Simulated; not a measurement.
# Ta2H: one candidate of a structure search, part 2 of 2

The task: take a trial cell of Ta2H to zero force and stress.

DFT PBE, scalar-relativistic, plane waves, PAW. The steps go on from the part before.

## (4) Final relaxation

The end of the coarse run is made exact in the group found at a tolerance of 0.06 Å and reduced to its primitive cell.

input.yaml

```yaml
crystal:
  lattice:
    - [3.059196953, 0.0, 0.0]
    - [-1.5295984765, 2.6493422764, 0.0]
    - [0.0, 0.0, 10.2924210366]
  atoms:
    - { symbol: Ta, position: [0.0, 0.0, 0.5] }
    - { symbol: Ta, position: [0.0, 0.0, 0.0] }
    - { symbol: Ta, position: [0.6666666667, 0.3333333333, 0.25] }
    - { symbol: Ta, position: [0.3333333333, 0.6666666667, 0.75] }
    - { symbol: H, position: [0.6666666667, 0.3333333333, 0.75] }
    - { symbol: H, position: [0.3333333333, 0.6666666667, 0.25] }
basis:
  ecutwfc: 420
kpoints:
  mp_grid: { grid: [12, 12, 4] }
hamiltonian:
  xc: pbe
scf:
  occupations: { method: gaussian, width: 0.1 }
output:
  forces: true
  stress: true
  eigenvalues: true
  write_density: true
  write_potential: true
  elf: true
  volumetric_format: npy
relax:
  adjacent_minimum: "off"
  f_tol: 0.01
  max_steps: 80
  cell: { stress_tol: 0.05 }
```

Command:

```sh
> dft run input.yaml --threads 1 --pin off --max-ram 2560MiB --backend cpu --events-out ev --progress --plain --runs-dir out
```

What it wrote, shortened:

```text
Warning: RAYON_NUM_THREADS=1 ignored (pool sized by the plan → 1); use --threads N
[...]
Pseudopotentials: kind: paw
Pseudopotential: Ta, paw, valence charge 13, recommended cutoff 420 eV (normal), Ta.paw
Pseudopotential: H, paw, valence charge 1, recommended cutoff 420 eV (normal), H.paw
Functional definition: PBE
[...]
Crystal: 6 atoms, lattice volume = 83.419 Å³
Basis set: ecut = 420 eV, 1607 PW (Γ), exchange–correlation on 48×48×144 points (8 copies of the dense FFT grid, shifted against one another)
Bands: 33, of which v1, the nominal top of the filled ones, is band 27 counted from 1 (26 counted from 0)
Symmetry: 24 space group operations
Space group: P63/mmc (ITA 194), of the structure as read, at distance tolerance 4.4e-5 Å
k-points: 57 of 576
[...]
SCF iter   1: F=—  HF=-39759.576024 eV  |F-HF|=—  |Δ(HF+E_count)|=         —  Δρ=1.79e-2  dr2=7.64e-1  ethr=1.77e-3  ⟨swp⟩=4.6  Hψ=7453  notcnv=0
[...]
--- Relaxed structure (3 steps of the walk, 2 accepted, 1 SCFs on fresh bases) ---
  F+E_penalty+E_count = -39759.47634275 eV   max|allowed force component| = 2.190e-16 eV/Å   (the final SCF, on the basis selected at the relaxed cell)
  cell:  # Å, volume = 83.3967 Å³
    - [3.0566824770754484, -3.3710633590963113e-34, -2.8092194659135926e-35]
    - [-1.5283412385377242, 2.647164676450083, 5.297178408615875e-35]
    - [-5.670835184272747e-35, 1.5122227158060655e-34, 10.306646526806068]
  atoms:
    - { symbol: Ta, position: [1.592783586045123e-35, -1.1863362092105818e-35, 0.5000000000000001] }
    - { symbol: Ta, position: [1.517059998223171e-35, -1.3377833848544856e-35, 3.045592082801413e-39] }
    - { symbol: Ta, position: [0.6666666666666667, 0.3333333333333333, 0.25000000000000006] }
    - { symbol: Ta, position: [0.3333333333333333, 0.6666666666666666, 0.7500000000000001] }
    - { symbol: H, position: [0.6666666666666667, 0.3333333333333333, 0.7500000000000001] }
    - { symbol: H, position: [0.3333333333333333, 0.6666666666666666, 0.25000000000000006] }
```

Wall time 18 s (1 thread of Intel Xeon 6975P-C (Granite Rapids), shared host); peak memory 0.48 GiB.

Step by step:

| step | energy from step 1 (eV/cell) | largest force component (eV/Å) | pressure (GPa) | volume (Å³) |
| --- | --- | --- | --- | --- |
| 1 | 0.0000 | 0.0000 | -0.11 | 83.42 |
| 2 | 0.0001 | 0.0000 | 0.05 | 83.42 |
| 3 | -0.0002 | 0.0000 | 0.01 | 83.40 |
| 4 | -0.0002 | 0.0000 | 0.01 | 83.40 |

Step 1 is the start. Step 4 repeats the geometry before it on a plane-wave basis chosen anew for that cell, so its energy need not be comparable with the rows above. Step 2 was tried and not accepted.

|  | before | after | change |
| --- | --- | --- | --- |
| a (Å) | 3.059 | 3.057 | -0.1 % |
| b (Å) | 3.059 | 3.057 | -0.1 % |
| c (Å) | 10.292 | 10.307 | +0.1 % |
| volume (Å³/atom) | 13.90 | 13.90 | 0.0 % |
| shortest distance (Å) | 1.766 | 1.765 | -0.1 % |
| space group (0.01 Å) | P6_3/mmc | P6_3/mmc | same |

Forces and stress were held to the start's 24 operations: a distortion of lower symmetry was not tested.

Density in a lattice plane of the grid's cell (edges 3.06 and 10.31 Å, at 0.333 of the third edge), which holds Ta and H.

Ten even steps from ' ' (0.14 e/Å³) to '@' (4.25 e/Å³):
```
  ..            
                
                
                
..::::  ..==::  
                
                
                
  ..            
..::::          
                
                
          ..    
        ++%%%%--
..    ::@@%%@@##
        ++%%%%--
          ..    
                
                
..::::          
```
Columns run along the first of these edges and rows up along the second, over one cell in 8 and 20 even steps from the bottom left corner. Atoms in the plane (fractional): Ta at (0.67, 0.25), H at (0.67, 0.75).

ELF in the same plane.

Ten even steps from ' ' (0.08) to '@' (0.99):
```
........::====..
::::::::::----::
::::::::::::::::
  ......==%%##::
..----..##@@@@==
  ......==%%##::
::::::::::::::::
::::::::::----::
........::====..
::==--..::++==..
........--**++::
::....::==++++==
::----....::::..
  ::::..******==
..::::--**  ::##
  ::::..******==
::----....::::..
::....::==++++==
........--**++::
::==--..::++==..
```
Columns run along the first of these edges and rows up along the second, over one cell in 8 and 20 even steps from the bottom left corner. Atoms in the plane (fractional): Ta at (0.67, 0.25), H at (0.67, 0.75).

Both are smooth fields of the valence electrons: close to the nuclei they are not physical.

Maxima of ELF outside the ion cores: 0.99 at H; 0.72 between the atoms, 1.8 Å from Ta.

## (5) Variant: hubbard.sites [{species: Ta, l: d, u_eff: 5.0}], hubbard.double_counting fll, chi_scale 0.1

input.yaml

```yaml
crystal:
  lattice:
    - [3.0566824771, 0.0, 0.0]
    - [-1.5283412385, 2.6471646765, 0.0]
    - [0.0, 0.0, 10.3066465268]
  atoms:
    - { symbol: Ta, position: [0.0, 0.0, 0.5] }
    - { symbol: Ta, position: [0.0, 0.0, 0.0] }
    - { symbol: Ta, position: [0.6666666667, 0.3333333333, 0.25] }
    - { symbol: Ta, position: [0.3333333333, 0.6666666667, 0.75] }
    - { symbol: H, position: [0.6666666667, 0.3333333333, 0.75] }
    - { symbol: H, position: [0.3333333333, 0.6666666667, 0.25] }
basis:
  ecutwfc: 420
kpoints:
  mp_grid: { grid: [12, 12, 4] }
hamiltonian:
  xc: pbe
  hubbard: { sites: [{ species: Ta, l: d, u_eff: 5.0 }], double_counting: fll }
scf:
  occupations: { method: gaussian, width: 0.1 }
  initial_density: { chi_scale: 0.1 }
output:
  forces: true
  eigenvalues: true
  stress: true
```

Command:

```sh
> dft run input.yaml --threads 1 --pin off --max-ram 2560MiB --backend cpu --events-out ev --progress --plain --runs-dir out
```

What it wrote, shortened:

```text
Warning: RAYON_NUM_THREADS=1 ignored (pool sized by the plan → 1); use --threads N
Ta: projections on atomic orbitals take those of the free atom [Kr 4d10 4f14] 5s2 5p6 5d3 6s2, of charge +0.00 (hamiltonian.pseudopotentials.projection_atoms); the dataset's partial waves leave at most 6.0e-5 of an orbital's norm unspanned inside its sphere
H: projections on atomic orbitals take those of the free atom 1s1, of charge +0.00 (hamiltonian.pseudopotentials.projection_atoms); the dataset's partial waves leave at most 1.2e-11 of an orbital's norm unspanned inside its sphere
[...]
[... 4 set-up lines as earlier in the session ...]
[...]
Crystal: 6 atoms, lattice volume = 83.397 Å³
[...]
SCF iter  11: F=-39735.930110 eV  HF=-39735.930110 eV  |F-HF|=3.61e-9  |Δ(HF+E_count)|=   2.30e-8  Δρ=1.85e-6  dr2=5.69e-9  ethr=1.85e-10  ⟨swp⟩=9.7  Hψ=7425  notcnv=0
[...]
SCF converged after 11 iterations
Free energy (F): -39735.930110 eV
[...]
E sigma→0 (E₀):  -39735.918960 eV
Entropy (-TS):   -0.022300 eV (-3.717 meV/atom)
Fermi energy:    16.909523 eV
[...]
--- Forces (eV/Å), atoms counted from 1 ---
  atom   1  Ta     0.00000000     0.00000000     0.00000000
  atom   2  Ta     0.00000000    -0.00000000    -0.00000000
  atom   3  Ta     0.00000000     0.00000000     0.00000000
  atom   4  Ta    -0.00000000    -0.00000000     0.00000000
  atom   5  H      0.00000000     0.00000000     0.00000000
  atom   6  H     -0.00000000    -0.00000000     0.00000000
[...]
--- Stress (GPa, compression-positive) ---
        3.660542       0.000000       0.000000
        0.000000       3.660542       0.000000
        0.000000       0.000000       5.081942
  P = ⅓ Tr σ = 4.1343 GPa (41.343 kbar)
--- Band table (eV; the first three rows and the last of 57) ---
[...]
Occupation matrices written to <dir>
```

It took 7 s on 1 thread of Intel Xeon 6975P-C (Granite Rapids), shared host; peak memory 0.57 GiB.

| run | ending | energy change | pressure (GPa) | gap (eV) | force (eV/Å) | cycles | time |
| --- | --- | --- | --- | --- | --- | --- | --- |
| step 4 | converged | 0 | 0.0 | 0.00 | 0.00 | - | 18 s |
| variant | converged | +3.92 eV/atom (U changed: no physical gain or loss) | 4.1 | 0.00 | 0.00 | 11 | 7 s |

Changing the Hubbard U and start moves the energy by +3.92 eV/atom, and the pressure goes from 0.0 to 4.1 GPa. The U term adds an energy of its own, so the shift says nothing about which run is better.

## (6) Results

The summary covers parts 1 to 2. Changes of volume or cell count from the first structure of part 1.

| quantity | value |
| --- | --- |
| symmetry at the end (tolerance 0.05 Å) | space group P6_3/mmc (No. 194) |
| conventional cell | a = 3.057 Å, b = 3.057 Å, c = 10.307 Å, α = 90.00°, β = 90.00°, γ = 120.00° |
| volume | 13.90 Å³/atom |
| energy over the elements (uncorrected; H, N, O, F and Cl as molecules) | +0.21 eV/atom |
| gap on the mesh | none (metal) |

What this shows: The space group P6_3/mmc (No. 194) is kept, and the volume per atom grows by 17.6 % from the first guess. With a positive formation energy it can't be a ground state. No finished test with a distortion of lower symmetry is shown, so the end may be a saddle point. The runs treat Ta without spin-orbit coupling.
